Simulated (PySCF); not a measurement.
# SnF2 (SMILES [F][Sn][F]) at r2SCAN/STO-3G

Aim: the energy change on altering one bond length of SnF2 at r2SCAN/STO-3G, from 2 runs. Input form: a Python script.

The results are computed with PySCF 2.14.0.

7 further runs of the same task are left out: 7 set aside as unsound or not needed.

### 1 Starting point

The species is SnF2 (3 atoms), meant as a singlet with charge 0. SMILES: `[F][Sn][F]`. The shape comes from GFN2-xTB, which is rough for such elements, and wasn't checked as a minimum.

Bond lengths: Sn1–F2 2.077 Å, Sn1–F3 2.076 Å. Angles: F2–Sn1–F3 102.6°.

### 2 The energy at r2SCAN/STO-3G

job.py reads:

```python
from pyscf import gto, dft

mol = gto.Mole()
mol.atom = [
    ('Sn', (0.005290, -0.007560, -0.865150)),
    ('F', (1.618310, -0.021230, 0.443060)),
    ('F', (-1.623610, 0.028790, 0.422090)),
]
mol.verbose = 4
mol.max_memory = 1860
mol.charge = 0
mol.spin = 0
mol.basis = 'sto-3g'
mol.build()

calc0 = dft.RKS(mol)
calc0.xc = 'r2scan'
calc0.grids.level = 5
calc0.conv_tol = 1e-10
calc0.kernel()
if not calc0.converged:
    calc0 = calc0.newton().run(calc0.mo_coeff, calc0.mo_occ)

energy = calc0.e_tot
print('E = %.10f Eh' % energy)
```

Launch:

```console
$ OMP_NUM_THREADS=1 python job.py
```

The log of the run:

```text
PySCF version 2.14.0

[INPUT] num. atoms = 3
[INPUT] num. electrons = 68
[INPUT] charge = 0
[INPUT] spin (= nelec alpha-beta = 2S) = 0
[INPUT] symmetry False subgroup None
[INPUT] Mole.unit = angstrom
[INPUT] Symbol           X                Y                Z      unit          X                Y                Z       unit  Magmom
[INPUT]  1 Sn     0.005290000000  -0.007560000000  -0.865150000000 AA    0.009996651199  -0.014286329502  -1.634896556667 Bohr   0.0
[INPUT]  2 F      1.618310000000  -0.021230000000   0.443060000000 AA    3.058162684645  -0.040118885625   0.837262056750 Bohr   0.0
[INPUT]  3 F     -1.623610000000   0.028790000000   0.422090000000 AA   -3.068178233105   0.054405215126   0.797634499918 Bohr   0.0

nuclear repulsion = 242.558609252365
number of shells = 17
number of NR pGTOs = 111
number of NR cGTOs = 37
basis = sto-3g
ecp = {}

******** <class 'pyscf.dft.rks.RKS'> ********
method = RKS
initial guess = minao
damping factor = 0
level_shift factor = 0
DIIS = <class 'pyscf.scf.diis.CDIIS'>
diis_start_cycle = 1
diis_space = 8
diis_damp = 0
SCF conv_tol = 1e-10
SCF conv_tol_grad = None
SCF max_cycles = 50
direct_scf = True
direct_scf_tol = 1e-13
XC library pyscf.dft.libxc version 7.0.0
    S. Lehtola, C. Steigemann, M. J.T. Oliveira, and M. A.L. Marques.,  SoftwareX 7, 1–5 (2018)
XC functionals = r2scan
    J. W. Furness, A. D. Kaplan, J. Ning, J. P. Perdew, and J. Sun.,  J. Phys. Chem. Lett. 11, 8208-8215 (2020)
    J. W. Furness, A. D. Kaplan, J. Ning, J. P. Perdew, and J. Sun.,  J. Phys. Chem. Lett. 11, 9248-9248 (2020)
    J. W. Furness, A. D. Kaplan, J. Ning, J. P. Perdew, and J. Sun.,  J. Phys. Chem. Lett. 11, 8208-8215 (2020)
    J. W. Furness, A. D. Kaplan, J. Ning, J. P. Perdew, and J. Sun.,  J. Phys. Chem. Lett. 11, 9248-9248 (2020)
radial grids:
    Treutler-Ahlrichs [JCP 102, 346 (1995); DOI:10.1063/1.469408] (M4) radial grids

becke partition: Becke, JCP 88, 2547 (1988); DOI:10.1063/1.454033
pruning grids: <function nwchem_prune>
grids dens level: 5
symmetrized grids: False
atomic radii adjust function: <function treutler_atomic_radii_adjust>
small_rho_cutoff = 0
Set gradient conv threshold to 1e-05
Initial guess from minao.
tot grids = 134760
init E= -6145.68471966463
  HOMO = -0.585760282492448  LUMO = -0.450896415160296  gap/eV = 3.66983
cycle= 1 E= -6162.14998145046  delta_E= -16.5  |g|= 0.375  |ddm|=  2.1
  HOMO = 0.0434330750357628  LUMO = 0.0739705315618245  gap/eV = 0.83097
cycle= 2 E= -6161.28965999578  delta_E= 0.86  |g|= 1.41  |ddm|=  2.7
  HOMO = -0.0703526450850535  LUMO = 0.0256092090810386  gap/eV = 2.61126
cycle= 3 E= -6162.21849752328  delta_E= -0.929  |g|= 0.0167  |ddm|= 2.17
  HOMO = -0.0753385147988268  LUMO = 0.0197592313353354  gap/eV = 2.58774
cycle= 4 E= -6162.21850863591  delta_E= -1.11e-05  |g|= 0.0157  |ddm|= 0.0393
  HOMO = -0.0754377035068716  LUMO = 0.019778530581818  gap/eV = 2.59097
cycle= 5 E= -6162.21860626703  delta_E= -9.76e-05  |g|= 0.00498  |ddm|= 0.0292
  HOMO = -0.0756730487191238  LUMO = 0.0198697096754908  gap/eV = 2.59985
cycle= 6 E= -6162.21861799204  delta_E= -1.17e-05  |g|= 0.000515  |ddm|= 0.0083
  HOMO = -0.0756905169202845  LUMO = 0.0198948092402557  gap/eV = 2.60101
cycle= 7 E= -6162.2186181137  delta_E= -1.22e-07  |g|= 0.000172  |ddm|= 0.00131
  HOMO = -0.0756789134444747  LUMO = 0.0198987854216295  gap/eV = 2.60080
cycle= 8 E= -6162.21861812832  delta_E= -1.46e-08  |g|= 2.74e-06  |ddm|= 0.000305
  HOMO = -0.0756787895277274  LUMO = 0.0198986593723558  gap/eV = 2.60079
cycle= 9 E= -6162.21861812833  delta_E= -1.09e-11  |g|= 4.78e-07  |ddm|= 7.49e-06
  HOMO = -0.0756788893408197  LUMO = 0.0198986613252816  gap/eV = 2.60080
Extra cycle  E= -6162.21861812833  delta_E= -2.73e-12  |g|= 1.19e-06  |ddm|= 4.62e-06
converged SCF energy = -6162.21861812833
E = -6162.2186181283 Eh
```

It took 6.6 s on 1 thread of Arm Neoverse V1, shared host; peak memory 0.27 GiB.

### 3 The distorted shape

calc.py reads:

```python
from pyscf import gto, dft

mol = gto.Mole()
mol.atom = 'Sn -0.317347 -0.004826 -1.126819; F 1.618310 -0.021230 0.443060; F -1.946247 0.031524 0.160421'
mol.max_memory = 1860
mol.verbose = 4
mol.basis = 'sto-3g'
mol.build()

mf = dft.RKS(mol, xc='r2scan')
mf.grids.level = 5
mf.conv_tol = 1e-10
mf.kernel()
if not mf.converged:
    mf = mf.newton().run(mf.mo_coeff, mf.mo_occ)

energy = mf.e_tot
print('E = %.10f Eh' % energy)
```

Launch:

```console
$ OMP_NUM_THREADS=1 python calc.py
```

The log of the run:

```text
PySCF version 2.14.0

[INPUT] num. atoms = 3
[INPUT] num. electrons = 68
[INPUT] charge = 0
[INPUT] spin (= nelec alpha-beta = 2S) = 0
[INPUT] symmetry False subgroup None
[INPUT] Mole.unit = angstrom
[INPUT] Symbol           X                Y                Z      unit          X                Y                Z       unit  Magmom
[INPUT]  1 Sn    -0.317347000000  -0.004826000000  -1.126819000000 AA   -0.599698916452  -0.009119818277  -2.129379301956 Bohr   0.0
[INPUT]  2 F      1.618310000000  -0.021230000000   0.443060000000 AA    3.058162684645  -0.040118885625   0.837262056750 Bohr   0.0
[INPUT]  3 F     -1.946247000000   0.031524000000   0.160421000000 AA   -3.677873800756   0.059571726351   0.303151754629 Bohr   0.0

nuclear repulsion = 222.213610612995
number of shells = 17
number of NR pGTOs = 111
number of NR cGTOs = 37
basis = sto-3g
ecp = {}

******** <class 'pyscf.dft.rks.RKS'> ********
method = RKS
initial guess = minao
damping factor = 0
level_shift factor = 0
DIIS = <class 'pyscf.scf.diis.CDIIS'>
diis_start_cycle = 1
diis_space = 8
diis_damp = 0
SCF conv_tol = 1e-10
SCF conv_tol_grad = None
SCF max_cycles = 50
direct_scf = True
direct_scf_tol = 1e-13
XC library pyscf.dft.libxc version 7.0.0
    S. Lehtola, C. Steigemann, M. J.T. Oliveira, and M. A.L. Marques.,  SoftwareX 7, 1–5 (2018)
XC functionals = r2scan
    J. W. Furness, A. D. Kaplan, J. Ning, J. P. Perdew, and J. Sun.,  J. Phys. Chem. Lett. 11, 8208-8215 (2020)
    J. W. Furness, A. D. Kaplan, J. Ning, J. P. Perdew, and J. Sun.,  J. Phys. Chem. Lett. 11, 9248-9248 (2020)
    J. W. Furness, A. D. Kaplan, J. Ning, J. P. Perdew, and J. Sun.,  J. Phys. Chem. Lett. 11, 8208-8215 (2020)
    J. W. Furness, A. D. Kaplan, J. Ning, J. P. Perdew, and J. Sun.,  J. Phys. Chem. Lett. 11, 9248-9248 (2020)
radial grids:
    Treutler-Ahlrichs [JCP 102, 346 (1995); DOI:10.1063/1.469408] (M4) radial grids

becke partition: Becke, JCP 88, 2547 (1988); DOI:10.1063/1.454033
pruning grids: <function nwchem_prune>
grids dens level: 5
symmetrized grids: False
atomic radii adjust function: <function treutler_atomic_radii_adjust>
small_rho_cutoff = 0
Set gradient conv threshold to 1e-05
[... 1 set-up line as earlier in the session ...]
tot grids = 134760
init E= -6145.55092539118
  HOMO = -0.577226131477616  LUMO = -0.459727605061201  gap/eV = 3.19730
cycle= 1 E= -6162.06567350437  delta_E= -16.5  |g|=  0.4  |ddm|= 2.03
  HOMO = 0.144849050557514  LUMO = 0.160069633511998  gap/eV = 0.41417
cycle= 2 E= -6156.42057431744  delta_E= 5.65  |g|=  3.9  |ddm|= 4.39
  HOMO = 0.0253229083941409  LUMO = 0.047465853021164  gap/eV = 0.60254
cycle= 3 E= -6160.94670209207  delta_E= -4.53  |g|= 1.86  |ddm|= 3.62
  HOMO = 0.00694195823645488  LUMO = 0.0206672765621952  gap/eV = 0.37348
cycle= 4 E= -6161.27440666102  delta_E= -0.328  |g|= 1.65  |ddm|= 2.24
  HOMO = -0.0203628855019476  LUMO = 0.00938277586092517  gap/eV = 0.80942
cycle= 5 E= -6162.06917981913  delta_E= -0.795  |g|= 0.474  |ddm|= 1.37
  HOMO = -0.0549401000131349  LUMO = 0.00121336197468477  gap/eV = 1.52801
cycle= 6 E= -6162.14878645238  delta_E= -0.0796  |g|= 0.0814  |ddm|= 0.807
  HOMO = -0.0488291327374737  LUMO = 0.0028262664700261  gap/eV = 1.40562
cycle= 7 E= -6162.15214700527  delta_E= -0.00336  |g|= 0.0025  |ddm|= 0.148
  HOMO = -0.0494108636651425  LUMO = 0.00296872780008112  gap/eV = 1.42532
cycle= 8 E= -6162.15214897238  delta_E= -1.97e-06  |g|= 0.00163  |ddm|= 0.00725
  HOMO = -0.0492812226319734  LUMO = 0.00297333016888748  gap/eV = 1.42192
cycle= 9 E= -6162.15214989522  delta_E= -9.23e-07  |g|= 0.000781  |ddm|= 0.00384
  HOMO = -0.0493480790697138  LUMO = 0.00298377285444973  gap/eV = 1.42402
cycle= 10 E= -6162.15215018801  delta_E= -2.93e-07  |g|= 4.98e-05  |ddm|= 0.00131
  HOMO = -0.0493514878378906  LUMO = 0.00298372027755078  gap/eV = 1.42411
cycle= 11 E= -6162.15215018926  delta_E= -1.25e-09  |g|= 4.48e-06  |ddm|= 9.37e-05
  HOMO = -0.0493519233075489  LUMO = 0.00298379267340407  gap/eV = 1.42413
cycle= 12 E= -6162.15215018928  delta_E= -1.82e-11  |g|= 2.72e-06  |ddm|= 1.38e-05
  HOMO = -0.0493499102324725  LUMO = 0.00298368603871632  gap/eV = 1.42407
Extra cycle  E= -6162.15215018904  delta_E= 2.42e-10  |g|= 2.14e-05  |ddm|= 4.27e-05
converged SCF energy = -6162.15215018904
E = -6162.1521501890 Eh
```

Run time: 8.1 s. Hardware: 1 thread of Arm Neoverse V1, shared host; peak memory 0.27 GiB.

### 4 Outcome

Level: r2SCAN/STO-3G.

| quantity | value |
| --- | --- |
| first shape: total energy | -6162.21862 Eh |
| first shape: dipole moment | 0.18 D |
| first shape: HOMO energy | -2.06 eV |
| first shape: LUMO energy | 0.54 eV |
| first shape: HOMO–LUMO gap | 2.60 eV |
| distorted shape: total energy | -6162.15215 Eh |
| distorted shape: dipole moment | 1.27 D |
| distorted shape: HOMO energy | -1.34 eV |
| distorted shape: LUMO energy | 0.08 eV |
| distorted shape: HOMO–LUMO gap | 1.42 eV |
| energy change with the Sn1–F2 bond stretched from 2.077 to 2.492 Å | 1.809 eV |

**Reading.** With the Sn1–F2 bond stretched from 2.077 to 2.492 Å the energy rises by 1.81 eV (42 kcal/mol). The first shape isn't relaxed at this level, so the change isn't measured from a minimum. The minimal basis adds a large error of its own. Relativity is left out (first shape) although the molecule holds a heavy atom. Relativity is left out (distorted shape) although the molecule holds a heavy atom.
